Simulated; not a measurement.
# YH₃O₃: a spread of methods and bases

Aim: run YH₃O₃ under a spread of inputs, and see what each costs and gives.

Computed with an electronic-structure code, Gaussian basis. Level: the settings change from run to run.

1 further run of the same task is left out (for a known fault of the program).

## Step 1: The relaxed structure

The geometry comes from an earlier relaxation with PBE0-D4 in a triple-zeta def2 set; it is a stationary point, not always the lowest conformer. Y takes a core potential in def2 sets; no spin-orbit term is included.

SMILES `[OH][Y]([OH])[OH]`, 7 atoms, charge 0, spin multiplicity 1.

Atoms are counted from 1 here; the program's logs count them from 0.

Bond lengths: O1–Y2 2.028 Å, O1–H5 0.952 Å, Y2–O3 2.028 Å, Y2–O4 2.028 Å, O3–H6 0.952 Å, O4–H7 0.952 Å. Angles: Y2–O1–H5 179.9°, O1–Y2–O3 120.0°, O1–Y2–O4 120.0°, O3–Y2–O4 120.0°, Y2–O3–H6 179.9°, Y2–O4–H7 179.9°.

As a file:

| atom | x (Å) | y (Å) | z (Å) |
| --- | --- | --- | --- |
| O1 | -1.2789 | -0.5519 | 1.4739 |
| Y2 | -0.0001 | 0.0003 | -0.0001 |
| O3 | 1.7831 | 0.8451 | 0.4685 |
| O4 | -0.5043 | -0.2928 | -1.9425 |
| H5 | -1.8800 | -0.8118 | 2.1647 |
| H6 | 2.6197 | 1.2413 | 0.6902 |
| H7 | -0.7395 | -0.4301 | -2.8546 |

## Step 2: HF/def2-SVP

Set apart from the defaults: charge +1, multiplicity 2, atoms shaken by 0.15 Å, finite nuclei.

File in.yaml:

```yaml
crystal:
  periodic: [false, false, false]
  atoms:
    - {symbol: O, position_ang: [-1.440084, -0.541121, 1.545226]}
    - {symbol: Y, position_ang: [-0.125615, -0.097723, -0.263353]}
    - {symbol: O, position_ang: [1.962923, 0.312695, 0.132153]}
    - {symbol: O, position_ang: [-0.621587, -0.469944, -2.000061]}
    - {symbol: H, position_ang: [-2.064079, -0.806424, 2.084902]}
    - {symbol: H, position_ang: [2.530944, 1.099023, 0.844932]}
    - {symbol: H, position_ang: [-0.808418, -0.462280, -3.034967]}
basis:
  gaussian: {orbitals: def2-SVP, nuclear_model: gaussian}
total_charge: 1
magnetization: {spin_polarized: true, initial_magnetization: 1}
hamiltonian: {xc: {name: HF}}
```

Command:

```console
> dft run in.yaml --threads 4 --pin off --events-out ev --progress --plain --max-ram 10444MiB
```

Standard output:

```text
Functional definition: HF
  name "HF"
  cite "Fock, Z. Phys. 61, 126 (1930) doi:10.1007/BF01340294"
  parent pbe
  exchange = exact_x
  correlation = 0
856 factors; integrals over basis functions are off by at most 1.4e-3 eV
mean field evaluation 1: about -7166.7964 eV, gradient 5.8e1 eV
mean field evaluation 2: about -7166.8693 eV, gradient 5.8e1 eV
mean field evaluation 4: about -7179.1159 eV, gradient 3.4e0 eV
mean field evaluation 8: about -7179.2486 eV, gradient 3.0e-1 eV
mean field evaluation 16: about -7179.2547 eV, gradient 5.3e-4 eV
mean field evaluation 32: about -7179.1674 eV, gradient 3.2e-1 eV
mean field evaluation 64: about -7179.4328 eV, gradient 1.1e-1 eV
mean field evaluation 96: about -7176.2605 eV, gradient 2.1e0 eV
mean field evaluation 128: about -7166.6248 eV, gradient 5.7e1 eV
mean field evaluation 160: about -7176.3426 eV, gradient 1.1e0 eV
mean field evaluation 192: about -7176.5190 eV, gradient 3.9e0 eV
mean field evaluation 224: about -7170.4162 eV, gradient 3.6e1 eV
mean field evaluation 256: about -7173.5934 eV, gradient 1.2e1 eV
mean field evaluation 288: about -7179.4102 eV, gradient 6.6e-2 eV
mean field evaluation 320: about -7178.8464 eV, gradient 4.1e0 eV
mean field evaluation 352: about -7179.2457 eV, gradient 7.8e-1 eV
mean field -7179.43361322 eV, -263.8393188910 hartree, gradient 3.7e-6 eV, S^2 0.754760; 6 other end points of the search recorded, 0 dependent functions left out
reference -7179.43361322 eV, -263.8393188910 hartree; 19, 18 occupied and 69, 70 virtual orbitals, 856 factors
Total energy: -7179.43361322 eV, -263.8393188910 hartree
```

Run time: 3.2 s. Hardware: 4 threads of Arm Neoverse V1, shared host.

⟨S²⟩ 0.755.

## Step 3: revPBE0/def2-TZVPD

This run has D3(BJ) with three-body dispersion, high accuracy.

File in.yaml:

```yaml
crystal:
  periodic: [false, false, false]
  atoms:
    - {symbol: O, position_ang: [-1.278869, -0.551862, 1.473912]}
    - {symbol: Y, position_ang: [-0.000071, 0.000266, -0.000137]}
    - {symbol: O, position_ang: [1.783071, 0.845113, 0.468522]}
    - {symbol: O, position_ang: [-0.504291, -0.292847, -1.942530]}
    - {symbol: H, position_ang: [-1.880024, -0.811817, 2.164653]}
    - {symbol: H, position_ang: [2.619743, 1.241251, 0.690194]}
    - {symbol: H, position_ang: [-0.739539, -0.430104, -2.854614]}
basis:
  gaussian: {orbitals: def2-TZVPD}
hamiltonian: {xc: {name: revPBE0}, dispersion: d3bjatm}
accuracy: high
output: {forces: true}
```

Same command.

Standard output (excerpt; [...] marks lines left out):

```text
Functional definition: revPBE0
  name "revPBE0"
  cite "Zhang & Yang, Phys. Rev. Lett. 80, 890 (1998) doi:10.1103/PhysRevLett.80.890"
  cite "Adamo & Barone, J. Chem. Phys. 110, 6158 (1999) doi:10.1063/1.478522"
  cite "Perdew, Burke & Ernzerhof, Phys. Rev. Lett. 77, 3865 (1996) doi:10.1103/PhysRevLett.77.3865"
[...]
2946 factors; integrals over basis functions are off by at most 5.4e-9 eV
[...]
mean field -7237.97139306 eV, -265.9905426216 hartree, gradient 5.4e-8 eV, S^2 0.000000; 0 other end points of the search recorded, 0 dependent functions left out
[...]
reference -7237.97139811 eV, -265.9905428075 hartree; 19, 19 occupied and 168, 168 virtual orbitals, 2946 factors
Total energy: -7238.15785024 eV, -265.9973947967 hartree
Atom 0 at    -1.278869    -0.551862     1.473912 Å, force    -0.061616    -0.026859     0.070636 eV/Å
Atom 1 at    -0.000071     0.000266    -0.000137 Å, force    -0.000244     0.000212     0.000377 eV/Å
Atom 2 at     1.783071     0.845113     0.468522 Å, force     0.085820     0.040427     0.022607 eV/Å
Atom 3 at    -0.504291    -0.292847    -1.942530 Å, force    -0.023870    -0.014153    -0.093299 eV/Å
Atom 4 at    -1.880024    -0.811817     2.164653 Å, force    -0.013675    -0.005754     0.015890 eV/Å
Atom 5 at     2.619743     1.241251     0.690194 Å, force     0.019197     0.009231     0.004849 eV/Å
Atom 6 at    -0.739539    -0.430104    -2.854614 Å, force    -0.005612    -0.003104    -0.021059 eV/Å
Dipole moment:     0.000006    -0.000118    -0.000024 e Å
```

Run time: 9 s. Hardware: 4 threads of Arm Neoverse V1, shared host; peak memory 0.87 GiB.

Largest force 0.098 eV/Å, dipole 0.00 D.

## Step 4: CAM-B3LYP/def2-TZVP

Edit in.yaml of step 3 so:

```diff
@@ -11,5 +11,3 @@
 basis:
-  gaussian: {orbitals: def2-TZVPD}
-hamiltonian: {xc: {name: revPBE0}, dispersion: d3bjatm}
-accuracy: high
-output: {forces: true}
+  gaussian: {orbitals: def2-TZVP}
+hamiltonian: {xc: {name: CAM-B3LYP}}
```

The command is unchanged.

Standard output (excerpt; [...] marks lines left out):

```text
Functional definition: CAM-B3LYP
  name "CAM-B3LYP"
  cite "Yanai, Tew & Handy, Chem. Phys. Lett. 393, 51 (2004) doi:10.1016/j.cplett.2004.06.011"
  cite "Iikura, Tsuneda, Yanai & Hirao, J. Chem. Phys. 115, 3540 (2001) doi:10.1063/1.1383587"
  cite "Becke, Phys. Rev. A 38, 3098 (1988) doi:10.1103/PhysRevA.38.3098"
  cite "Lee, Yang & Parr, Phys. Rev. B 37, 785 (1988) doi:10.1103/PhysRevB.37.785"
  cite "Vosko, Wilk & Nusair, Can. J. Phys. 58, 1200 (1980) doi:10.1139/p80-159"
[...]
  # Exact exchange under (alpha + beta erf(omega r))/r, Becke's under what is left of 1/r.
[...]
952 factors; their error is unknown
273 factors; integrals over basis functions are off by at most 3.2e-5 eV
[...]
mean field -7238.23873045 eV, -266.0003670896 hartree, gradient 5.2e-5 eV, S^2 0.000000; 0 other end points of the search recorded, 0 dependent functions left out
reference -7238.23888048 eV, -266.0003726032 hartree; 19, 19 occupied and 132, 132 virtual orbitals, 952 factors
Total energy: -7238.23888048 eV, -266.0003726032 hartree
```

Wall time 1.4 s (4 threads of Arm Neoverse V1, shared host).

## Step 5: HF/x2c-TZVPPall

Options: multiplicity 3.

Edit in.yaml of step 4 so:

```diff
@@ -11,3 +11,4 @@
 basis:
-  gaussian: {orbitals: def2-TZVP}
-hamiltonian: {xc: {name: CAM-B3LYP}}
+  gaussian: {orbitals: x2c-TZVPPall}
+magnetization: {spin_polarized: true, initial_magnetization: 2}
+hamiltonian: {xc: {name: HF}}
```

The command is unchanged.

Standard output (excerpt; [...] marks lines left out):

```text
Functional definition: HF
  name "HF"
  cite "Fock, Z. Phys. 61, 126 (1930) doi:10.1007/BF01340294"
  parent pbe
[...]
1466 factors; their error is unknown
[...]
mean field -98223.50355829 eV, -3609.6471774852 hartree, gradient 2.0e-6 eV, S^2 2.007522; 8 other end points of the search recorded, 0 dependent functions left out
reference -98223.50355829 eV, -3609.6471774852 hartree; 34, 32 occupied and 180, 182 virtual orbitals, 1466 factors
Total energy: -98223.50355829 eV, -3609.6471774852 hartree
Relativity: scalar
```

It took 67 s on 4 threads of Arm Neoverse V1, shared host; peak memory 0.97 GiB.

⟨S²⟩ 2.008.

## Step 6: wB97M-V/def2-SVPD

This run has multiplicity 3.

Edit in.yaml of step 5 so:

```diff
@@ -11,4 +11,5 @@
 basis:
-  gaussian: {orbitals: x2c-TZVPPall}
+  gaussian: {orbitals: def2-SVPD}
 magnetization: {spin_polarized: true, initial_magnetization: 2}
-hamiltonian: {xc: {name: HF}}
+hamiltonian: {xc: {name: wB97M-V}}
+output: {forces: true}
```

Same command.

Standard output (excerpt; [...] marks lines left out):

```text
Functional definition: wB97M-V
  name "wB97M-V"
  cite "Mardirossian & Head-Gordon, J. Chem. Phys. 144, 214110 (2016) doi:10.1063/1.4952647"
  cite "Becke, J. Chem. Phys. 107, 8554 (1997) doi:10.1063/1.475007"
  cite "Vydrov & Van Voorhis, J. Chem. Phys. 133, 244103 (2010) doi:10.1063/1.3521275"
  # Of w^i u^j: cxij and so on, Table III.
[...]
  gx(w, u) = 1 - cx + cx01*u + cx10*w
  gss(w, u) = css00 + css04*u^4 + css10*w + css20*w^2 + css43*w^4*u^3
  gos(w, u) = cos00 + cos10*w + (cos20 + cos21*u)*w^2 + (cos60 + cos61*u)*w^6
[...]
      + integral(e_c_pw_mod_opposite_spin*gos(b97_w_opposite, b97_u_opposite)) + vv10(b, c)
1042 factors; their error is unknown
397 factors; integrals over basis functions are off by at most 2.1e-5 eV
[...]
mean field -7224.05664001 eV, -265.4791848790 hartree, gradient 4.0e-7 eV, S^2 2.019458; 6 other end points of the search recorded, 0 dependent functions left out
[...]
reference -7224.05671186 eV, -265.4791875192 hartree; 20, 18 occupied and 107, 109 virtual orbitals, 1042 factors
Total energy: -7224.05671186 eV, -265.4791875192 hartree
Atom 0 at    -1.278869    -0.551862     1.473912 Å, force    -0.864047    -0.373161     0.994880 eV/Å
Atom 1 at    -0.000071     0.000266    -0.000137 Å, force    -0.000531     0.000404    -0.002232 eV/Å
Atom 2 at     1.783071     0.845113     0.468522 Å, force     1.203763     0.570313     0.317859 eV/Å
Atom 3 at    -0.504291    -0.292847    -1.942530 Å, force    -0.339333    -0.197432    -1.310543 eV/Å
Atom 4 at    -1.880024    -0.811817     2.164653 Å, force    -0.287726    -0.124241     0.332220 eV/Å
Atom 5 at     2.619743     1.241251     0.690194 Å, force     0.401786     0.190319     0.105041 eV/Å
Atom 6 at    -0.739539    -0.430104    -2.854614 Å, force    -0.113912    -0.066201    -0.437225 eV/Å
Dipole moment:     0.000209    -0.000298     0.000427 e Å
```

Run time: 51 s. Hardware: 4 threads of Arm Neoverse V1, shared host; peak memory 0.74 GiB.

Largest force 1.370 eV/Å, dipole 0.00 D, ⟨S²⟩ 2.019.

## Step 7: SPW92/def2-mTZVPP

This run has a grid of angular degree 47.

Edit in.yaml of step 6 so:

```diff
@@ -11,5 +11,3 @@
 basis:
-  gaussian: {orbitals: def2-SVPD}
-magnetization: {spin_polarized: true, initial_magnetization: 2}
-hamiltonian: {xc: {name: wB97M-V}}
-output: {forces: true}
+  gaussian: {orbitals: def2-mTZVPP, final_grid: {core_spheres: 20, valence_spheres: 16, degree: 47}}
+hamiltonian: {xc: {name: SPW92}}
```

Launched as before.

Standard output:

```text
Functional definition: SPW92
  name "SPW92"
  cite "Dirac, Proc. Camb. Phil. Soc. 26, 376 (1930) doi:10.1017/S0305004100016108"
  cite "Slater, Phys. Rev. 81, 385 (1951) doi:10.1103/PhysRev.81.385"
  cite "Perdew & Wang, Phys. Rev. B 45, 13244 (1992) doi:10.1103/PhysRevB.45.13244"
  exchange = slater_x
  correlation = pw_c
963 factors; their error is unknown
mean field evaluation 1: about -7170.0096 eV, gradient 1.2e2 eV
mean field evaluation 2: about -6907.2893 eV, gradient 3.2e2 eV
mean field evaluation 4: about -7192.5681 eV, gradient 1.8e1 eV
mean field evaluation 8: about -7193.3593 eV, gradient 5.8e-2 eV
mean field evaluation 16: about -7193.3557 eV, gradient 4.6e-5 eV
mean field -7193.35566560 eV, -264.3509448791 hartree, gradient 4.6e-5 eV, S^2 0.000000; 0 other end points of the search recorded, 0 dependent functions left out
reference -7193.35573852 eV, -264.3509475590 hartree; 19, 19 occupied and 101, 101 virtual orbitals, 963 factors
Total energy: -7193.35573852 eV, -264.3509475590 hartree
```

Run time: 0.75 s. Hardware: 4 threads of Arm Neoverse V1, shared host.

## Step 8: r2SCAN0/STO-3G

This run has atoms shaken by 0.08 Å.

File in.yaml:

```yaml
crystal:
  periodic: [false, false, false]
  atoms:
    - {symbol: O, position_ang: [-1.323165, -0.558534, 1.483788]}
    - {symbol: Y, position_ang: [0.009011, 0.048257, -0.082842]}
    - {symbol: O, position_ang: [1.830085, 1.086069, 0.511484]}
    - {symbol: O, position_ang: [-0.587845, -0.308706, -1.995402]}
    - {symbol: H, position_ang: [-1.948613, -0.754086, 2.228057]}
    - {symbol: H, position_ang: [2.618678, 1.156193, 0.863772]}
    - {symbol: H, position_ang: [-0.732588, -0.501580, -2.906830]}
basis:
  gaussian: {orbitals: STO-3G}
hamiltonian: {xc: {name: r2SCAN0}}
```

Launched as before.

Standard output (excerpt; [...] marks lines left out):

```text
Functional definition: r2SCAN0
  name "r2SCAN0"
  cite "Bursch, Neugebauer, Ehlert & Grimme, J. Chem. Phys. 156, 134105 (2022) doi:10.1063/5.0086040"
  cite "Furness, Kaplan, Ning, Perdew & Sun, J. Phys. Chem. Lett. 11, 8208 (2020) doi:10.1021/acs.jpclett.0c02405"
  cite "Furness, Kaplan, Ning, Perdew & Sun, J. Phys. Chem. Lett. 11, 9248 (2020) doi:10.1021/acs.jpclett.0c03077"
  parent r2scan
[...]
576 factors; integrals over basis functions are off by at most 1.1e-4 eV
[...]
mean field -95881.39220582 eV, -3523.5761728220 hartree, gradient 2.8e-5 eV, S^2 0.000000; 0 other end points of the search recorded, 0 dependent functions left out
reference -95881.39221393 eV, -3523.5761731202 hartree; 33, 33 occupied and 12, 12 virtual orbitals, 576 factors
Total energy: -95881.39221393 eV, -3523.5761731202 hartree
```

It took 1.1 s on 4 threads of Arm Neoverse V1, shared host.

## Step 9: BLYP/def2-TZVPD

Set apart from the defaults: D3(BJ) dispersion.

File in.yaml:

```yaml
crystal:
  periodic: [false, false, false]
  atoms:
    - {symbol: O, position_ang: [-1.278869, -0.551862, 1.473912]}
    - {symbol: Y, position_ang: [-0.000071, 0.000266, -0.000137]}
    - {symbol: O, position_ang: [1.783071, 0.845113, 0.468522]}
    - {symbol: O, position_ang: [-0.504291, -0.292847, -1.942530]}
    - {symbol: H, position_ang: [-1.880024, -0.811817, 2.164653]}
    - {symbol: H, position_ang: [2.619743, 1.241251, 0.690194]}
    - {symbol: H, position_ang: [-0.739539, -0.430104, -2.854614]}
basis:
  gaussian: {orbitals: def2-TZVPD}
hamiltonian: {xc: {name: BLYP}, dispersion: d3bj}
```

Launched as before.

Standard output:

```text
Functional definition: BLYP
  name "BLYP"
  cite "Becke, Phys. Rev. A 38, 3098 (1988) doi:10.1103/PhysRevA.38.3098"
  cite "Lee, Yang & Parr, Phys. Rev. B 37, 785 (1988) doi:10.1103/PhysRevB.37.785"
  parameter beta = 0.0042
  parameter a = 0.04918
  parameter b = 0.132
  parameter c = 0.2533
  parameter d = 0.349
  exchange = b88_x(beta = beta)
  correlation = lyp_c(a = a, b = b, c = c, d = d)
1041 factors; their error is unknown
mean field evaluation 1: about -7211.6881 eV, gradient 1.3e2 eV
mean field evaluation 2: about -6915.5266 eV, gradient 3.3e2 eV
mean field evaluation 4: about -7238.2188 eV, gradient 2.2e1 eV
mean field evaluation 8: about -7239.4005 eV, gradient 2.0e-1 eV
mean field evaluation 16: about -7239.3920 eV, gradient 9.0e-5 eV
mean field -7239.39204918 eV, -266.0427507714 hartree, gradient 1.4e-5 eV, S^2 0.000000; 0 other end points of the search recorded, 0 dependent functions left out
reference -7239.39244128 eV, -266.0427651804 hartree; 19, 19 occupied and 168, 168 virtual orbitals, 1041 factors
Total energy: -7239.59536505 eV, -266.0502224916 hartree
```

Wall time 1.8 s (4 threads of Arm Neoverse V1, shared host).

## Step 10: All runs side by side

| level | charge | multiplicity | geometry | functions | energy (eV) | time |
| --- | --- | --- | --- | --- | --- | --- |
| HF/def2-SVP | 1 | 2 | shaken | 88 | -7179.434 | 3.2 s |
| revPBE0/def2-TZVPD | 0 | 1 | relaxed | 187 | -7238.158 | 9 s |
| CAM-B3LYP/def2-TZVP | 0 | 1 | relaxed | 151 | -7238.239 | 1.4 s |
| HF/x2c-TZVPPall | 0 | 3 | relaxed | 214 | -98223.504 | 67 s |
| wB97M-V/def2-SVPD | 0 | 3 | relaxed | 127 | -7224.057 | 51 s |
| SPW92/def2-mTZVPP | 0 | 1 | relaxed | 120 | -7193.356 | 0.75 s |
| r2SCAN0/STO-3G | 0 | 1 | shaken | 45 | -95881.392 | 1.1 s |
| BLYP/def2-TZVPD | 0 | 1 | relaxed | 187 | -7239.595 | 1.8 s |

## Step 11: Summary of results

| quantity | value |
| --- | --- |
| runs | 8 |
| quickest | SPW92/def2-mTZVPP, 0.75 s |
| slowest | HF/x2c-TZVPPall, 67 s |
| spread of total energies, same state and geometry | 46.2 eV |

**Reading.** Run time spans a factor of 89, from SPW92/def2-mTZVPP to HF/x2c-TZVPPall. The jobs differ in tasks and options as well as level. At the PBE0-D4/def2-TZVP geometry and in the same state, runs without warnings or point charges leave forces up to 0.10 eV/Å (revPBE0/def2-TZVPD).
